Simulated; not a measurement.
# CaMnO3: trial inputs, part 2 of 4

Aim: change settings of a sound input for CaMnO3 at random, sound and unsound, see how each run ends, and step back from each failure until it runs.

DFT PBE, scalar-relativistic, plane waves, PAW for the reference; the trials change it, as their inputs show. The steps go on from the part before.

These settings were drawn at random to show what each does; none of the numbers is a converged property of the crystal.

The input of step 2, to which the differences refer:

```yaml
crystal:
  lattice:
    - [3.801716, 0.0, 0.0]
    - [0.0, 3.801716, 0.0]
    - [0.0, 0.0, 3.801716]
  atoms:
    - { symbol: Ca, position: [0.5, 0.5, 0.5] }
    - { symbol: Mn, position: [0.0, 0.0, 0.0], spin: 4.0 }
    - { symbol: O, position: [0.5, 0.0, 0.0] }
    - { symbol: O, position: [0.0, 0.5, 0.0] }
    - { symbol: O, position: [0.0, 0.0, 0.5] }
basis:
  ecutwfc: 420
kpoints:
  mp_grid: { grid: [4, 4, 4] }
hamiltonian:
  xc: pbe
scf:
  occupations: { method: gaussian, width: 0.1 }
  lower_state_search: "off"
output:
  forces: true
  stress: true
  eigenvalues: true
  populations: true
magnetization:
  spin_polarized: true
```

## Step 3: Trial 1

input.yaml: that of step 2 with these lines changed.

```diff
@@ -7,3 +7,3 @@
     - { symbol: Ca, position: [0.5, 0.5, 0.5] }
-    - { symbol: Mn, position: [0.0, 0.0, 0.0], spin: 4.0 }
+    - { symbol: Mn, position: [0.0, 0.0, 0.0], spin: 2.64 }
     - { symbol: O, position: [0.5, 0.0, 0.0] }
@@ -14,3 +14,3 @@
 kpoints:
-  mp_grid: { grid: [4, 4, 4] }
+  mp_grid: { grid: [2, 2, 2], shift: [0.12, 0.41, 0.9] }
 hamiltonian:
@@ -20,2 +20,3 @@
   lower_state_search: "off"
+  n_extra_bands: 8
 output:
```

Started as:

```sh
$ dft run input.yaml --threads 1 --pin off --max-ram 1331MiB --backend cpu --events-out ev --progress --plain --runs-dir out
```

What it wrote:

```text
Warning: crystal.symmetry: narrowed to the stabiliser of the k-point mesh — unitary ops 48 → 2; excluded 46 operations that carry the 2×2×2 mesh (shift [0.12, 0.41, 0.9]) neither onto itself nor onto its reverse (the run samples exactly the mesh kpoints.mp_grid names, as under crystal.symmetry.detect: false, and its converged state has the mesh's symmetry, not the crystal's; ε∞, the Born charges and the force constants of a linear response (`dielectric:` by the response, `phonons.method: dfpt`) are averaged over those of the crystal's operations that the state keeps within a tolerance, where `mesh_tensors`, `unaveraged_element` or `gamma_mean_max_change_ev_ang2` stands beside them; a row that `dielectric.field_direction` solves alone is averaged likewise, with nothing beside)
Warning: RAYON_NUM_THREADS=1 ignored (pool sized by the plan → 1); use --threads N
scf.n_extra_bands = 8 over 22 filled bands (N_el = 43.0): the run solves 30 bands
Engine: dft, x86_64-unknown-linux-gnu
Pseudopotentials: kind: paw
Pseudopotential: Ca, paw, valence charge 10, recommended cutoff 420 eV (normal), Ca.paw
Pseudopotential: Mn, paw, valence charge 15, recommended cutoff 420 eV (normal), Mn.paw
Pseudopotential: O, paw, valence charge 6, recommended cutoff 420 eV (normal), O.paw
Functional definition: PBE
  parameter kappa = 0.804
  parameter beta = 0.06672455060314922
  exchange = pbe_x(kappa = kappa, mu = beta*pi^2/3)
  correlation = pbe_c(beta = beta)
Crystal: 5 atoms, lattice volume = 54.946 Å³
Basis set: ecut = 420 eV, 1045 PW (Γ), exchange–correlation on 54×54×54 points (8 copies of the dense FFT grid, shifted against one another)
Bands: 30, of which v1, the nominal top of the filled ones, is band 22 counted from 1 (21 counted from 0)
Symmetry: 2 space group operations
k-points: 8
Non-local potential: Ca, projectors of the file, l = 0: 3, l = 1: 2, l = 2: 2
Non-local potential: Mn, projectors of the file, l = 0: 3, l = 1: 2, l = 2: 3, l = 3: 1
Non-local potential: O, projectors of the file, l = 0: 2, l = 1: 2, l = 2: 1
PAW form: soft (Blöchl's): semilocal exchange-correlation on the pseudo side does not see the compensation charge
PAW one-centre angular grid: Ca, 110 points (default); XC on 64 Gauss nodes
PAW one-centre angular grid: Mn, 590 points (default); XC on 64 Gauss nodes
PAW one-centre angular grid: O, 110 points (default); XC on 64 Gauss nodes
Initial density: superposition of atomic densities (chi_scale 0.1, normalization cell, long waves kept (reshape's long-wave potential 0.00 eV rms))
Starting moments: Σ|m| = 2.64 μB on 1 of 5 sites
Initial wavefunctions: pseudopotential atomic-orbital guess
Functional: x = pbe(κ = 0.804, μ = 0.2195149727645171), c = pbe(β = 0.06672455060314922)
SCF iter   1: F=—  HF=-7422.579877 eV  |F-HF|=—  |Δ(HF+E_count)|=         —  Δρ=9.95e-2 (↑9.51e-2 ↓9.95e-2)  dr2=1.89e1  dr2_m=2.09e-1  M=3.000 μB ∫|m|=3.060 μB  β_m=1.00  ethr=3.10e-3  ⟨swp⟩=7.4  Hψ=2319  notcnv=0  defer=8
preconditioner: auto → Kerker (q_TF=auto, 2.619 Å⁻¹)  [metal: Δε(μ)=0.070 eV  Ē_g=12.673 eV  σ=0.100 eV  W_gap=0.37  n_scr=18 (ndim 8)  ℏωp=28.8 eV  f_vac=0.000  D(μ)=3.76/eV (n_scr^D=32)]
spin=Collinear: Kerker preconditioning applied to the charge; magnetization (m = ρ↑ − ρ↓) channel mixes plain (no charge-response kernel on spin).
SCF iter   2: F=—  HF=-7421.868285 eV  |F-HF|=—  |Δ(HF+E_count)|=   7.12e-1  Δρ=6.97e-2 (↑4.28e-2 ↓6.97e-2)  dr2=5.08e0  dr2_m=3.13e-1  M=3.000 μB ∫|m|=3.079 μB  β_m=1.00  ethr=3.10e-3  ⟨swp⟩=3.4  Hψ=1130  notcnv=0  defer=33
SCF iter   3: F=—  HF=-7421.337932 eV  |F-HF|=—  |Δ(HF+E_count)|=   5.30e-1  Δρ=2.84e-2 (↑2.53e-2 ↓2.84e-2)  dr2=1.40e0  dr2_m=5.92e-3  M=3.000 μB ∫|m|=3.110 μB  β_m=1.00  ethr=3.10e-3  ⟨swp⟩=3.1  Hψ=980  notcnv=0  defer=39
SCF iter   4: F=—  HF=-7422.020410 eV  |F-HF|=—  |Δ(HF+E_count)|=   6.82e-1  Δρ=7.47e-2 (↑6.48e-2 ↓7.47e-2)  dr2=9.44e0  dr2_m=7.86e-2  M=3.115 μB ∫|m|=3.208 μB  β_m=0.30  ethr=3.10e-3  ⟨swp⟩=3.1  Hψ=1100  notcnv=0  defer=42
SCF iter   5: F=—  HF=-7421.347006 eV  |F-HF|=—  |Δ(HF+E_count)|=   6.73e-1  Δρ=8.27e-3 (↑6.02e-3 ↓8.27e-3)  dr2=4.27e-2  dr2_m=1.26e-2  M=3.000 μB ∫|m|=3.116 μB  β_m=1.00  ethr=3.10e-3  ⟨swp⟩=3.1  Hψ=834  notcnv=0  defer=57
SCF iter   6: F=—  HF=-7421.382631 eV  |F-HF|=—  |Δ(HF+E_count)|=   3.56e-2  Δρ=9.16e-3 (↑9.16e-3 ↓8.93e-3)  dr2=1.70e-1  dr2_m=1.33e-3  M=3.000 μB ∫|m|=3.118 μB  β_m=1.00  ethr=9.94e-5  ⟨swp⟩=2.0  Hψ=907  notcnv=0  defer=57
SCF iter   7: F=—  HF=-7421.393826 eV  |F-HF|=—  |Δ(HF+E_count)|=   1.12e-2  Δρ=5.81e-3 (↑5.81e-3 ↓5.19e-3)  dr2=6.35e-2  dr2_m=1.66e-4  M=3.000 μB ∫|m|=3.120 μB  β_m=0.30  ethr=9.94e-5  ⟨swp⟩=2.5  Hψ=674  notcnv=0  defer=57
Mixer restart at iter 7: flushing history
spin-set hold released at iteration 7 (site moments contracting): the magnetisation degrees of freedom join the quasi-Newton model from the next iteration; the mixer history was flushed
SCF iter   8: F=—  HF=-7421.397732 eV  |F-HF|=—  |Δ(HF+E_count)|=   3.91e-3  Δρ=2.84e-3 (↑2.84e-3 ↓2.13e-3)  dr2=7.35e-3  dr2_m=6.70e-4  M=3.013 μB ∫|m|=3.133 μB  β_m=0.30  ethr=9.94e-5  ⟨swp⟩=2.2  Hψ=672  notcnv=0  defer=57
SCF iter   9: F=—  HF=-7421.402601 eV  |F-HF|=—  |Δ(HF+E_count)|=   4.87e-3  Δρ=1.30e-3 (↑1.30e-3 ↓9.70e-4)  dr2=1.92e-3  dr2_m=1.58e-4  M=3.007 μB ∫|m|=3.128 μB  β_m=0.52  ethr=1.71e-5  ⟨swp⟩=2.0  Hψ=597  notcnv=0  defer=57
SCF iter  10: F=—  HF=-7421.408857 eV  |F-HF|=—  |Δ(HF+E_count)|=   6.26e-3  Δρ=1.09e-3 (↑1.09e-3 ↓5.82e-4)  dr2=7.07e-4  dr2_m=2.27e-4  M=3.017 μB ∫|m|=3.136 μB  β_m=0.72  ethr=4.47e-6  ⟨swp⟩=2.0  Hψ=792  notcnv=0  defer=57
SCF iter  11: F=—  HF=-7421.410118 eV  |F-HF|=—  |Δ(HF+E_count)|=   1.26e-3  Δρ=9.60e-4 (↑9.60e-4 ↓8.16e-4)  dr2=3.76e-4  dr2_m=2.83e-4  M=3.033 μB ∫|m|=3.149 μB  β_m=0.86  ethr=1.64e-6  ⟨swp⟩=2.0  Hψ=694  notcnv=0  defer=57
SCF iter  12: F=—  HF=-7421.410501 eV  |F-HF|=—  |Δ(HF+E_count)|=   3.82e-4  Δρ=7.77e-4 (↑7.77e-4 ↓5.48e-4)  dr2=2.27e-4  dr2_m=1.52e-4  M=3.049 μB ∫|m|=3.163 μB  β_m=0.93  ethr=8.75e-7  ⟨swp⟩=2.1  Hψ=645  notcnv=0  defer=57
SCF iter  13: F=—  HF=-7421.410867 eV  |F-HF|=—  |Δ(HF+E_count)|=   3.66e-4  Δρ=7.52e-4 (↑7.52e-4 ↓6.62e-4)  dr2=6.73e-4  dr2_m=7.65e-5  M=3.075 μB ∫|m|=3.184 μB  β_m=0.78  ethr=5.27e-7  ⟨swp⟩=2.2  Hψ=705  notcnv=0  defer=57
SCF iter  14: F=—  HF=-7421.410839 eV  |F-HF|=—  |Δ(HF+E_count)|=   2.76e-5  Δρ=4.61e-4 (↑4.17e-4 ↓4.61e-4)  dr2=2.24e-4  dr2_m=4.63e-5  M=3.088 μB ∫|m|=3.196 μB  β_m=0.78  ethr=5.27e-7  ⟨swp⟩=2.1  Hψ=685  notcnv=0  defer=56
SCF iter  15: F=—  HF=-7421.410821 eV  |F-HF|=—  |Δ(HF+E_count)|=   1.81e-5  Δρ=7.44e-5 (↑7.44e-5 ↓3.11e-5)  dr2=5.62e-6  dr2_m=7.38e-7  M=3.087 μB ∫|m|=3.195 μB  β_m=0.89  ethr=5.21e-7  ⟨swp⟩=2.0  Hψ=532  notcnv=0  defer=55
SCF iter  16: F=—  HF=-7421.410348 eV  |F-HF|=—  |Δ(HF+E_count)|=   4.73e-4  Δρ=7.47e-5 (↑7.47e-5 ↓6.80e-5)  dr2=6.14e-6  dr2_m=8.77e-7  M=3.085 μB ∫|m|=3.193 μB  β_m=0.89  ethr=1.31e-8  ⟨swp⟩=2.2  Hψ=775  notcnv=0  defer=55
SCF iter  17: F=—  HF=-7421.410348 eV  |F-HF|=—  |Δ(HF+E_count)|=   1.18e-7  Δρ=4.82e-5 (↑4.82e-5 ↓3.30e-5)  dr2=2.60e-6  dr2_m=2.62e-7  M=3.086 μB ∫|m|=3.194 μB  β_m=0.78  ethr=1.31e-8  ⟨swp⟩=2.2  Hψ=612  notcnv=0  defer=55
SCF iter  18: F=—  HF=-7421.410347 eV  |F-HF|=—  |Δ(HF+E_count)|=   1.71e-7  Δρ=1.62e-5 (↑1.53e-5 ↓1.62e-5)  dr2=4.31e-7  dr2_m=3.36e-8  M=3.086 μB ∫|m|=3.194 μB  β_m=0.87  ethr=6.05e-9  ⟨swp⟩=1.1  Hψ=431  notcnv=0  defer=55
SCF iter  19: F=-7421.410347 eV  HF=-7421.410347 eV  |F-HF|=4.40e-8  |Δ(HF+E_count)|=   2.16e-8  Δρ=9.26e-6 (↑9.26e-6 ↓5.66e-6)  dr2=7.09e-8  dr2_m=1.04e-8  M=3.085 μB ∫|m|=3.194 μB  ethr=2.33e-10  ⟨swp⟩=8.6  Hψ=1936  notcnv=0
SCF 1 converged in 19 iterations: F = -7421.410347 eV  dr2 = 7.09e-8
SCF converged after 19 iterations
Magnetization: 3.0854 μB (23.0427 up, 19.9573 down)
Absolute magnetization: 3.2065 μB (∫|ρ↑−ρ↓|, with the PAW one-centre terms)
Spin contamination: 0.0416 ħ² per cell (⟨S²⟩ above its minimum at these occupations)
Per-site moments (μB) at R_I (Å): [(0.009217245492258976, 1.1088904050449762), (2.366867413618425, 0.784103925), (0.1145736995663202, 0.784103925), (0.0896597725036358, 0.784103925), (0.11443585106119541, 0.784103925)]
Free energy (F): -7421.410347 eV
Harris-Foulkes:  -7421.410347 eV  (|F-HF|=4.40e-8)
Internal energy: -7421.396573 eV  (E = F + TS)
E sigma→0 (E₀):  -7421.403460 eV
Entropy (-TS):   -0.013774 eV (-2.755 meV/atom)
Fermi energy:    9.872869 eV
--- Per-component energies (eV) ---
  E_band       = -392.024552
  E_kinetic    = 1102.506894
  E_local      = -3825.940966  (includes V_loc(G=0)·N_el)
  E_nonlocal   = 444.368687
  E_hartree    = 1473.378476
  E_xc         = -472.942272
  E_vxc        = -600.110641  (∫ρ·V_xc dr)
  E_paw        = -2626.933709  (= ΣΔE_a)
  E_vpaw       = -459.622362  (= ΣTr[D̂ρ^β])
  E_aug_tail   = 0.007410  (compensation charges beyond the density's cutoff)
  E_ewald      = -3515.841093
  E_smearing   = -0.013774  (= −TS)
  E_closure    = 0.000000  (closes the sum)
  Σ components = -7421.410347   (vs F -7421.410347, Δ=0.00e0)
--- Forces (eV/Å), atoms counted from 1 ---
  atom   1  Ca     0.00000000     0.00000000     0.00000000
  atom   2  Mn     0.00000000     0.00000000     0.00000000
  atom   3  O      0.00000000     0.00000000     0.00000000
  atom   4  O      0.00000000     0.00000000     0.00000000
  atom   5  O      0.00000000     0.00000000     0.00000000
  max |Σ_I F_I| component: 0.00e0 eV/Å
--- Stress (GPa, compression-positive) ---
       -2.695507      -0.097319       0.063994
       -0.097324      -6.566051       0.077826
        0.063996       0.077822      -2.709625
  P = ⅓ Tr σ = -3.9904 GPa (-39.904 kbar)
--- Band table (eV; the first three rows and the last of 16) ---
  k-point 0 ↑: bands = ["-71.5976", "-40.3046", "-40.2908", "-40.2694", "-29.3097", "-10.6077", "-10.3426", "-10.2734", "-7.7493", "-7.1744", "-7.0784", "3.9797", "4.8299", "5.0138", "5.6071", "5.7508", "6.9258", "7.3582", "7.9115", "8.2212", "8.9221", "9.6872", "9.7771", "10.5788", "12.8844", "16.1832", "16.3988", "16.6787", "16.8054", "17.1521"]
  k-point 1 ↑: bands = ["-71.5976", "-40.3018", "-40.2891", "-40.2697", "-29.3177", "-10.4303", "-10.2970", "-10.2900", "-8.3778", "-7.2139", "-7.0362", "4.7925", "5.4807", "5.5246", "6.5880", "6.6175", "7.2876", "7.7412", "8.1370", "8.5004", "8.6314", "8.9787", "9.0500", "9.9218", "11.0733", "15.1696", "15.2089", "16.2479", "16.3303", "16.6125"]
  k-point 2 ↑: bands = ["-71.5976", "-40.3045", "-40.2907", "-40.2708", "-29.3075", "-10.5600", "-10.4028", "-10.2680", "-7.6648", "-7.2016", "-7.0183", "3.9324", "4.4150", "4.4909", "5.5556", "5.6778", "6.7836", "7.4968", "7.7620", "8.7406", "9.2323", "9.5947", "9.7310", "10.7776", "13.4708", "16.2886", "16.5833", "16.7090", "16.9722", "17.1478"]
  k-point 7 ↓: bands = ["-68.5566", "-37.3748", "-37.3144", "-37.3037", "-29.2998", "-10.5338", "-10.3923", "-10.2576", "-7.4722", "-6.9978", "-6.8183", "4.3327", "4.9435", "5.2072", "6.1809", "6.8081", "7.4411", "7.8723", "8.0866", "9.2211", "11.5977", "12.0999", "12.1321", "12.3022", "14.6446", "16.3526", "16.6301", "16.7659", "16.9880", "17.2028"]
--- Löwdin populations: 5 sites ---
  site symbol       q [e]    m [muB]
     0     Ca      8.3031     0.0129
     1     Mn     13.6841     2.5817
     2      O      6.9022     0.1655
     3      O      6.8456     0.1328
     4      O      6.9059     0.1645
  spilling = 0.008353 (of n_electrons = 43.000000)
```

It took 7.4 s on 1 thread of an x86-64 CPU, shared host; peak memory 0.33 GiB.

The run converges in 19 SCF iterations on 8 irreducible k-points: energy 34.1 meV per atom above the reference, pressure -3.99 GPa, gap between the k-points 0.10 eV, cell moment 3.09 μB. It warns that the mesh lowers the symmetry.

[end of part 2 of 4]
